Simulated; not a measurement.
**C₃H₉Cl₂GaOSi: one molecule under many settings**

How do the results and run time of C₃H₉Cl₂GaOSi respond when the settings are drawn wide?

Program: an electronic-structure code, Gaussian basis. Level of theory: the settings change from run to run. These are calculated values, not measurements.

1 further run of the same task is left out (it didn't finish).

## (1) The relaxed structure

An earlier PBE0-D4 in a triple-zeta def2 set relaxation fixed the geometry.

SMILES `C[Si](C)(C)[O][Ga]([Cl])[Cl]`, 17 atoms, charge 0, spin multiplicity 1.

Atoms are counted from 1 here; the program's logs count them from 0.

Bond lengths: C1–Si2 1.862 Å, C1–H9 1.094 Å, C1–H10 1.093 Å, C1–H11 1.093 Å, Si2–C3 1.867 Å, Si2–C4 1.867 Å, Si2–O5 1.661 Å, C3–H12 1.094 Å, C3–H13 1.094 Å, C3–H14 1.093 Å, C4–H15 1.094 Å, C4–H16 1.093 Å, C4–H17 1.094 Å, O5–Ga6 1.747 Å, Ga6–Cl7 2.113 Å, Ga6–Cl8 2.125 Å. Angles: Si2–C1–H9 111.0°, Si2–C1–H10 110.9°, Si2–C1–H11 110.9°, H9–C1–H10 108.0°, H9–C1–H11 108.0°, H10–C1–H11 107.9°, C1–Si2–C3 111.0°, C1–Si2–C4 111.0°, C1–Si2–O5 106.2°, C3–Si2–C4 110.1°, C3–Si2–O5 109.1°, C4–Si2–O5 109.1°, Si2–C3–H12 111.1°, Si2–C3–H13 111.0°, Si2–C3–H14 111.1°, H12–C3–H13 107.6°, H12–C3–H14 108.1°, H13–C3–H14 107.7° and more.

## (2) wB97/aug-cc-pVDZ

File in.yaml:

```yaml
crystal:
  periodic: [false, false, false]
  atoms:
    - {symbol: C, position_ang: [0.690151, 1.510530, -1.460513]}
    - {symbol: Si, position_ang: [0.106718, 0.166039, -0.311354]}
    - {symbol: C, position_ang: [1.348849, -1.225224, -0.221927]}
    - {symbol: C, position_ang: [-1.558748, -0.491947, -0.840156]}
    - {symbol: O, position_ang: [-0.035241, 0.865657, 1.187994]}
    - {symbol: Ga, position_ang: [-0.510565, 0.307511, 2.773547]}
    - {symbol: Cl, position_ang: [-0.508449, 1.652138, 4.402876]}
    - {symbol: Cl, position_ang: [-1.093673, -1.710993, 3.091737]}
    - {symbol: H, position_ang: [0.810904, 1.130901, -2.478927]}
    - {symbol: H, position_ang: [-0.025826, 2.335556, -1.490099]}
    - {symbol: H, position_ang: [1.652307, 1.912231, -1.133321]}
    - {symbol: H, position_ang: [1.016832, -2.006846, 0.467252]}
    - {symbol: H, position_ang: [1.489801, -1.687770, -1.202877]}
    - {symbol: H, position_ang: [2.322717, -0.862755, 0.117948]}
    - {symbol: H, position_ang: [-1.911806, -1.268313, -0.155530]}
    - {symbol: H, position_ang: [-2.306996, 0.304757, -0.866502]}
    - {symbol: H, position_ang: [-1.505977, -0.932075, -1.839950]}
basis:
  gaussian: {orbitals: aug-cc-pVDZ}
hamiltonian: {xc: {name: wB97}}
output: {forces: true}
```

Launch:

```console
> dft run in.yaml --threads 4 --pin off --events-out ev --progress --plain --max-ram 66560MiB --backend cuda --devices 0, --max-vram 37GiB
```

What it wrote, shortened:

```text
Functional definition: wB97
  name "wB97"
  cite "Chai & Head-Gordon, J. Chem. Phys. 128, 084106 (2008) doi:10.1063/1.2834918"
  cite "Becke, J. Chem. Phys. 107, 8554 (1997) doi:10.1063/1.475007"
[...]
  # The coefficients of nought are those of the uniform gas.
[...]
      + integral(e_c_pw_opposite_spin*poly(b97_u_opposite, 1, cos1, cos2, cos3, cos4))
2866 factors; their error is unknown
1344 factors; integrals over basis functions are off by at most 1.8e-5 eV
[...]
mean field -90614.93383867 eV, -3330.0373975631 hartree, gradient 4.2e-5 eV, S^2 0.000000; 0 other end points of the search recorded, 0 dependent functions left out
[...]
reference -90614.93380352 eV, -3330.0373962712 hartree; 57, 57 occupied and 233, 233 virtual orbitals, 2866 factors
Total energy: -90614.93380352 eV, -3330.0373962712 hartree
Atom 0 at     0.690151     1.510530    -1.460513 Å, force    -0.020307    -0.047760     0.038495 eV/Å
Atom 1 at     0.106718     0.166039    -0.311354 Å, force     0.103320    -0.533048    -1.119676 eV/Å
Atom 2 at     1.348849    -1.225224    -0.221927 Å, force    -0.033509     0.051790    -0.000290 eV/Å
Atom 3 at    -1.558748    -0.491947    -0.840156 Å, force     0.050604     0.030851     0.017638 eV/Å
Atom 4 at    -0.035241     0.865657     1.187994 Å, force    -0.038439     0.740097     1.060497 eV/Å
Atom 5 at    -0.510565     0.307511     2.773547 Å, force    -0.062579    -0.072909     0.209159 eV/Å
Atom 6 at    -0.508449     1.652138     4.402876 Å, force    -0.005078     0.003486     0.026875 eV/Å
Atom 7 at    -1.093673    -1.710993     3.091737 Å, force    -0.005303    -0.034457    -0.015587 eV/Å
Atom 8 at     0.810904     1.130901    -2.478927 Å, force     0.028641    -0.082083    -0.232412 eV/Å
Atom 9 at    -0.025826     2.335556    -1.490099 Å, force    -0.157224     0.190463    -0.012410 eV/Å
Atom 10 at     1.652307     1.912231    -1.133321 Å, force     0.217799     0.095914     0.067352 eV/Å
Atom 11 at     1.016832    -2.006846     0.467252 Å, force    -0.074030    -0.189842     0.170235 eV/Å
Atom 12 at     1.489801    -1.687770    -1.202877 Å, force     0.034586    -0.109617    -0.220035 eV/Å
Atom 13 at     2.322717    -0.862755     0.117948 Å, force     0.220035     0.072912     0.076611 eV/Å
Atom 14 at    -1.911806    -1.268313    -0.155530 Å, force    -0.092026    -0.185260     0.166474 eV/Å
Atom 15 at    -2.306996     0.304757    -0.866502 Å, force    -0.173048     0.172102    -0.006885 eV/Å
Atom 16 at    -1.505977    -0.932075    -1.839950 Å, force     0.006557    -0.102638    -0.226041 eV/Å
Dipole moment:     0.064977    -0.066309    -0.386083 e Å
```

Wall time 7.5 s (1 × H100 (card shared with other runs) with 4 threads of AMD EPYC 7R13, shared host); peak host memory 1 GiB.

Largest force 1.294 eV/Å, dipole 1.91 D.

## (3) BLYP/def2-SVPD

Set apart from the defaults: coordinates scaled by 1.25, D4 dispersion.

File in.yaml:

```yaml
crystal:
  periodic: [false, false, false]
  atoms:
    - {symbol: C, position_ang: [0.862689, 1.888163, -1.825642]}
    - {symbol: Si, position_ang: [0.133397, 0.207549, -0.389193]}
    - {symbol: C, position_ang: [1.686061, -1.531530, -0.277409]}
    - {symbol: C, position_ang: [-1.948435, -0.614933, -1.050194]}
    - {symbol: O, position_ang: [-0.044051, 1.082072, 1.484993]}
    - {symbol: Ga, position_ang: [-0.638207, 0.384389, 3.466934]}
    - {symbol: Cl, position_ang: [-0.635561, 2.065173, 5.503595]}
    - {symbol: Cl, position_ang: [-1.367092, -2.138741, 3.864671]}
    - {symbol: H, position_ang: [1.013630, 1.413627, -3.098659]}
    - {symbol: H, position_ang: [-0.032282, 2.919445, -1.862624]}
    - {symbol: H, position_ang: [2.065384, 2.390288, -1.416651]}
    - {symbol: H, position_ang: [1.271040, -2.508557, 0.584065]}
    - {symbol: H, position_ang: [1.862251, -2.109713, -1.503596]}
    - {symbol: H, position_ang: [2.903397, -1.078443, 0.147435]}
    - {symbol: H, position_ang: [-2.389757, -1.585391, -0.194412]}
    - {symbol: H, position_ang: [-2.883746, 0.380947, -1.083127]}
    - {symbol: H, position_ang: [-1.882471, -1.165094, -2.299937]}
basis:
  gaussian: {orbitals: def2-SVPD}
hamiltonian: {xc: {name: BLYP}, dispersion: d4}
output: {forces: true}
```

Same command.

What it wrote, shortened:

```text
Functional definition: BLYP
  name "BLYP"
  cite "Becke, Phys. Rev. A 38, 3098 (1988) doi:10.1103/PhysRevA.38.3098"
  cite "Lee, Yang & Parr, Phys. Rev. B 37, 785 (1988) doi:10.1103/PhysRevB.37.785"
[...]
2463 factors; their error is unknown
[...]
mean field -90578.43784867 eV, -3328.6961946684 hartree, gradient 3.6e-5 eV, S^2 0.000000; 3 other end points of the search recorded, 0 dependent functions left out
[...]
reference -90578.43845407 eV, -3328.6962169163 hartree; 57, 57 occupied and 214, 214 virtual orbitals, 2463 factors
Total energy: -90579.32207661 eV, -3328.7286894459 hartree
Atom 0 at     0.862689     1.888163    -1.825642 Å, force     0.559880     1.485888    -0.870078 eV/Å
Atom 1 at     0.133397     0.207549    -0.389193 Å, force    -0.225955    -0.276406     0.742079 eV/Å
Atom 2 at     1.686061    -1.531530    -0.277409 Å, force     1.129241    -1.224055     0.107683 eV/Å
[...]
Atom 7 at    -1.367092    -2.138741     3.864671 Å, force     0.589501     2.046404    -0.314769 eV/Å
Atom 8 at     1.013630     1.413627    -3.098659 Å, force    -0.502851     1.212644     3.803930 eV/Å
Atom 9 at    -0.032282     2.919445    -1.862624 Å, force     2.599044    -3.105998     0.175339 eV/Å
Atom 10 at     2.065384     2.390288    -1.416651 Å, force    -3.569311    -1.549971    -1.136060 eV/Å
Atom 11 at     1.271040    -2.508557     0.584065 Å, force     1.132091     2.940586    -2.500477 eV/Å
Atom 12 at     1.862251    -2.109713    -1.503596 Å, force    -0.587586     1.767449     3.538102 eV/Å
Atom 13 at     2.903397    -1.078443     0.147435 Å, force    -3.620094    -1.253217    -1.237160 eV/Å
Atom 14 at    -2.389757    -1.585391    -0.194412 Å, force     1.387169     2.876734    -2.446069 eV/Å
Atom 15 at    -2.883746     0.380947    -1.083127 Å, force     2.814379    -2.875650     0.131140 eV/Å
Atom 16 at    -1.882471    -1.165094    -2.299937 Å, force    -0.081656     1.639133     3.646006 eV/Å
Dipole moment:     0.200818    -0.003488    -0.952478 e Å
```

Wall time 6.5 s (1 × H100 (card shared with other runs) with 4 threads of AMD EPYC 7R13, shared host); peak host memory 0.84 GiB.

Largest force 4.054 eV/Å, dipole 4.68 D.

## (4) RPA/def2-TZVPD

Options: the search for lower states set to off.

File in.yaml:

```yaml
crystal:
  periodic: [false, false, false]
  atoms:
    - {symbol: C, position_ang: [0.690151, 1.510530, -1.460513]}
    - {symbol: Si, position_ang: [0.106718, 0.166039, -0.311354]}
    - {symbol: C, position_ang: [1.348849, -1.225224, -0.221927]}
    - {symbol: C, position_ang: [-1.558748, -0.491947, -0.840156]}
    - {symbol: O, position_ang: [-0.035241, 0.865657, 1.187994]}
    - {symbol: Ga, position_ang: [-0.510565, 0.307511, 2.773547]}
    - {symbol: Cl, position_ang: [-0.508449, 1.652138, 4.402876]}
    - {symbol: Cl, position_ang: [-1.093673, -1.710993, 3.091737]}
    - {symbol: H, position_ang: [0.810904, 1.130901, -2.478927]}
    - {symbol: H, position_ang: [-0.025826, 2.335556, -1.490099]}
    - {symbol: H, position_ang: [1.652307, 1.912231, -1.133321]}
    - {symbol: H, position_ang: [1.016832, -2.006846, 0.467252]}
    - {symbol: H, position_ang: [1.489801, -1.687770, -1.202877]}
    - {symbol: H, position_ang: [2.322717, -0.862755, 0.117948]}
    - {symbol: H, position_ang: [-1.911806, -1.268313, -0.155530]}
    - {symbol: H, position_ang: [-2.306996, 0.304757, -0.866502]}
    - {symbol: H, position_ang: [-1.505977, -0.932075, -1.839950]}
basis:
  gaussian: {orbitals: def2-TZVPD}
hamiltonian: {xc: {name: HF}}
correlation: {method: rpa}
scf: {lower_state_search: off}
```

The command is unchanged.

What it wrote, shortened:

```text
Functional definition: HF
  name "HF"
  cite "Fock, Z. Phys. 61, 126 (1930) doi:10.1007/BF01340294"
  parent pbe
[...]
2756 factors; integrals over basis functions are off by at most 9.3e-4 eV
[...]
mean field -90484.86991180 eV, -3325.2576364111 hartree, gradient 2.4e-6 eV, S^2 0.000000; 0 other end points of the search recorded, 0 dependent functions left out
28 core orbitals not correlated: weight in the atoms' cores, before any rotation towards them, 1.000 or more for the frozen orbitals, at most 0.000 for the correlated occupied ones
reference -90484.86991180 eV, -3325.2576364111 hartree; 29, 29 occupied and 364, 364 virtual orbitals, 2756 factors
Total energy: -90531.14241325 eV, -3326.9581194747 hartree
Checks for a lower state left out: stability, starts, cluster_reference, orbital_swaps, neighbouring_geometries, increment
```

Wall time 7.5 s (1 × H100 (card shared with other runs) with 4 threads of AMD EPYC 7R13, shared host); peak host memory 2.3 GiB.

## (5) wB97/x2c-TZVPPall

Options: charge +1, multiplicity 2.

Edit in.yaml of step 4 so:

```diff
@@ -21,5 +21,5 @@
 basis:
-  gaussian: {orbitals: def2-TZVPD}
-hamiltonian: {xc: {name: HF}}
-correlation: {method: rpa}
-scf: {lower_state_search: off}
+  gaussian: {orbitals: x2c-TZVPPall}
+total_charge: 1
+magnetization: {spin_polarized: true, initial_magnetization: 1}
+hamiltonian: {xc: {name: wB97}}
```

Launched as before.

What it wrote, shortened:

```text
Functional definition: wB97
  name "wB97"
  cite "Chai & Head-Gordon, J. Chem. Phys. 128, 084106 (2008) doi:10.1063/1.2834918"
  cite "Becke, J. Chem. Phys. 107, 8554 (1997) doi:10.1063/1.475007"
[...]
  # The coefficients of nought are those of the uniform gas.
[...]
      + integral(e_c_pw_opposite_spin*poly(b97_u_opposite, 1, cos1, cos2, cos3, cos4))
2480 factors; their error is unknown
704 factors; integrals over basis functions are off by at most 2.5e-5 eV
[...]
mean field -91223.32534669 eV, -3352.3953731003 hartree, gradient 1.8e-6 eV, S^2 0.761073; 8 other end points of the search recorded, 0 dependent functions left out
reference -91223.32533258 eV, -3352.3953725817 hartree; 57, 56 occupied and 367, 368 virtual orbitals, 2480 factors
Total energy: -91223.32533258 eV, -3352.3953725817 hartree
Relativity: scalar
```

Wall time 28 s (1 × H100 (card shared with other runs) with 4 threads of AMD EPYC 7R13, shared host); peak host memory 1.3 GiB.

⟨S²⟩ 0.761.

## (6) BHLYP/def2-SVP

This run has unrestricted orbitals, coordinates scaled by 1.25, a grid of angular degree 47.

File in.yaml:

```yaml
crystal:
  periodic: [false, false, false]
  atoms:
    - {symbol: C, position_ang: [0.862689, 1.888163, -1.825642]}
    - {symbol: Si, position_ang: [0.133397, 0.207549, -0.389193]}
    - {symbol: C, position_ang: [1.686061, -1.531530, -0.277409]}
    - {symbol: C, position_ang: [-1.948435, -0.614933, -1.050194]}
    - {symbol: O, position_ang: [-0.044051, 1.082072, 1.484993]}
    - {symbol: Ga, position_ang: [-0.638207, 0.384389, 3.466934]}
    - {symbol: Cl, position_ang: [-0.635561, 2.065173, 5.503595]}
    - {symbol: Cl, position_ang: [-1.367092, -2.138741, 3.864671]}
    - {symbol: H, position_ang: [1.013630, 1.413627, -3.098659]}
    - {symbol: H, position_ang: [-0.032282, 2.919445, -1.862624]}
    - {symbol: H, position_ang: [2.065384, 2.390288, -1.416651]}
    - {symbol: H, position_ang: [1.271040, -2.508557, 0.584065]}
    - {symbol: H, position_ang: [1.862251, -2.109713, -1.503596]}
    - {symbol: H, position_ang: [2.903397, -1.078443, 0.147435]}
    - {symbol: H, position_ang: [-2.389757, -1.585391, -0.194412]}
    - {symbol: H, position_ang: [-2.883746, 0.380947, -1.083127]}
    - {symbol: H, position_ang: [-1.882471, -1.165094, -2.299937]}
basis:
  gaussian: {orbitals: def2-SVP, final_grid: {core_spheres: 20, valence_spheres: 16, degree: 47}}
magnetization: {spin_polarized: true, initial_magnetization: 0}
hamiltonian: {xc: {name: BHLYP}}
output: {forces: true}
```

Launch:

```console
> dft run in.yaml --threads 4 --pin off --events-out ev --progress --plain --max-ram 66560MiB --backend cpu
```

What it wrote, shortened:

```text
Functional definition: BHLYP
  name "BHLYP"
  cite "Becke, J. Chem. Phys. 98, 1372 (1993) doi:10.1063/1.464304"
  cite "Becke, Phys. Rev. A 38, 3098 (1988) doi:10.1103/PhysRevA.38.3098"
  cite "Lee, Yang & Parr, Phys. Rev. B 37, 785 (1988) doi:10.1103/PhysRevB.37.785"
[...]
1854 factors; integrals over basis functions are off by at most 6.7e-4 eV
[...]
mean field -90570.97397399 eV, -3328.4219023332 hartree, gradient 3.7e-6 eV, S^2 0.000000; 3 other end points of the search recorded, 0 dependent functions left out
[...]
reference -90570.97424002 eV, -3328.4219121095 hartree; 57, 57 occupied and 130, 130 virtual orbitals, 1854 factors
Total energy: -90570.97424002 eV, -3328.4219121095 hartree
Atom 0 at     0.862689     1.888163    -1.825642 Å, force     0.580382     1.489657    -0.962001 eV/Å
[...]
Atom 7 at    -1.367092    -2.138741     3.864671 Å, force     0.865217     3.010255    -0.453837 eV/Å
Atom 8 at     1.013630     1.413627    -3.098659 Å, force    -0.581698     1.499527     4.515213 eV/Å
Atom 9 at    -0.032282     2.919445    -1.862624 Å, force     3.097998    -3.694149     0.202466 eV/Å
Atom 10 at     2.065384     2.390288    -1.416651 Å, force    -4.248328    -1.840953    -1.359385 eV/Å
Atom 11 at     1.271040    -2.508557     0.584065 Å, force     1.363579     3.495268    -2.988842 eV/Å
Atom 12 at     1.862251    -2.109713    -1.503596 Å, force    -0.699690     2.107758     4.236181 eV/Å
Atom 13 at     2.903397    -1.078443     0.147435 Å, force    -4.316212    -1.502028    -1.479224 eV/Å
Atom 14 at    -2.389757    -1.585391    -0.194412 Å, force     1.640840     3.425956    -2.929549 eV/Å
Atom 15 at    -2.883746     0.380947    -1.083127 Å, force     3.353593    -3.435895     0.151806 eV/Å
Atom 16 at    -1.882471    -1.165094    -2.299937 Å, force    -0.104680     1.956809     4.363088 eV/Å
Dipole moment:     0.165216    -0.043890    -0.832519 e Å
```

Wall time 26 s (4 threads of AMD EPYC 7R13, shared host); peak memory 1.2 GiB.

Largest force 4.825 eV/Å, dipole 4.08 D, ⟨S²⟩ 0.000.

## (7) PBE-QIDH/STO-3G

Options: a point charge of 0.50 e beside it, the search for lower states set to full.

File in.yaml:

```yaml
crystal:
  periodic: [false, false, false]
  atoms:
    - {symbol: C, position_ang: [0.690151, 1.510530, -1.460513]}
    - {symbol: Si, position_ang: [0.106718, 0.166039, -0.311354]}
    - {symbol: C, position_ang: [1.348849, -1.225224, -0.221927]}
    - {symbol: C, position_ang: [-1.558748, -0.491947, -0.840156]}
    - {symbol: O, position_ang: [-0.035241, 0.865657, 1.187994]}
    - {symbol: Ga, position_ang: [-0.510565, 0.307511, 2.773547]}
    - {symbol: Cl, position_ang: [-0.508449, 1.652138, 4.402876]}
    - {symbol: Cl, position_ang: [-1.093673, -1.710993, 3.091737]}
    - {symbol: H, position_ang: [0.810904, 1.130901, -2.478927]}
    - {symbol: H, position_ang: [-0.025826, 2.335556, -1.490099]}
    - {symbol: H, position_ang: [1.652307, 1.912231, -1.133321]}
    - {symbol: H, position_ang: [1.016832, -2.006846, 0.467252]}
    - {symbol: H, position_ang: [1.489801, -1.687770, -1.202877]}
    - {symbol: H, position_ang: [2.322717, -0.862755, 0.117948]}
    - {symbol: H, position_ang: [-1.911806, -1.268313, -0.155530]}
    - {symbol: H, position_ang: [-2.306996, 0.304757, -0.866502]}
    - {symbol: H, position_ang: [-1.505977, -0.932075, -1.839950]}
basis:
  gaussian: {orbitals: STO-3G, point_charges: [{charge: 0.50, position_ang: [7.094, -0.139, 0.693]}]}
hamiltonian: {xc: {name: PBE-QIDH}}
scf: {lower_state_search: full}
```

Launched as before.

What it wrote, shortened:

```text
Functional definition: PBE-QIDH
  name "PBE-QIDH"
  cite "Brémond, Sancho-García, Pérez-Jiménez & Adamo, J. Chem. Phys. 141, 031101 (2014) doi:10.1063/1.4890314"
  cite "Perdew, Burke & Ernzerhof, Phys. Rev. Lett. 77, 3865 (1996) doi:10.1103/PhysRevLett.77.3865"
[...]
890 factors; integrals over basis functions are off by at most 4.5e-5 eV
[...]
mean field -89520.94500205 eV, -3289.8340493495 hartree, gradient 9.6e-6 eV, S^2 0.000000; 0 other end points of the search recorded, 0 dependent functions left out
28 core orbitals not correlated: weight in the atoms' cores, before any rotation towards them, 0.999 or more for the frozen orbitals, at most 0.000 for the correlated occupied ones
reference -89520.94501259 eV, -3289.8340497368 hartree; 29, 29 occupied and 17, 17 virtual orbitals, 890 factors
second order -10.01876882 eV of doubles, -0.00000000 eV of singles
Total energy: -89524.28460220 eV, -3289.9567773912 hartree
```

Run time: 2.3 s. Hardware: 4 threads of AMD EPYC 7R13, shared host; peak memory 0.26 GiB.

## (8) B97/cc-pVDZ

Options: atoms shaken by 0.08 Å, the search for lower states set to light.

File in.yaml:

```yaml
crystal:
  periodic: [false, false, false]
  atoms:
    - {symbol: C, position_ang: [0.774494, 1.389149, -1.387843]}
    - {symbol: Si, position_ang: [0.189938, 0.118554, -0.353754]}
    - {symbol: C, position_ang: [1.336033, -1.176953, -0.239480]}
    - {symbol: C, position_ang: [-1.590006, -0.535098, -0.829316]}
    - {symbol: O, position_ang: [-0.005171, 0.797187, 1.322978]}
    - {symbol: Ga, position_ang: [-0.587887, 0.219481, 2.805542]}
    - {symbol: Cl, position_ang: [-0.462239, 1.641630, 4.379688]}
    - {symbol: Cl, position_ang: [-1.058530, -1.680939, 3.130088]}
    - {symbol: H, position_ang: [0.804027, 1.162251, -2.432681]}
    - {symbol: H, position_ang: [-0.138899, 2.374789, -1.428968]}
    - {symbol: H, position_ang: [1.803775, 1.961774, -1.190377]}
    - {symbol: H, position_ang: [1.077553, -2.022094, 0.493867]}
    - {symbol: H, position_ang: [1.465030, -1.719923, -1.315611]}
    - {symbol: H, position_ang: [2.358872, -0.928403, 0.076697]}
    - {symbol: H, position_ang: [-1.899652, -1.347807, -0.172012]}
    - {symbol: H, position_ang: [-2.360427, 0.316545, -0.819041]}
    - {symbol: H, position_ang: [-1.386544, -0.890800, -1.786635]}
basis:
  gaussian: {orbitals: cc-pVDZ}
hamiltonian: {xc: {name: B97}}
scf: {lower_state_search: light}
```

Launched as before.

What it wrote, shortened:

```text
Functional definition: B97
  name "B97"
  cite "Becke, J. Chem. Phys. 107, 8554 (1997) doi:10.1063/1.475007"
[...]
      + integral(e_c_pw_opposite_spin*poly(b97_u_opposite, cos0, cos1, cos2))
1813 factors; integrals over basis functions are off by at most 1.3e-3 eV
[...]
mean field -90600.44971221 eV, -3329.5051157332 hartree, gradient 3.7e-5 eV, S^2 0.000000; 0 other end points of the search recorded, 0 dependent functions left out
reference -90600.44974366 eV, -3329.5051168891 hartree; 57, 57 occupied and 125, 125 virtual orbitals, 1813 factors
Total energy: -90600.44974366 eV, -3329.5051168891 hartree
```

Wall time 8 s (4 threads of AMD EPYC 7R13, shared host); peak memory 0.79 GiB.

[end of part 1 of 2]
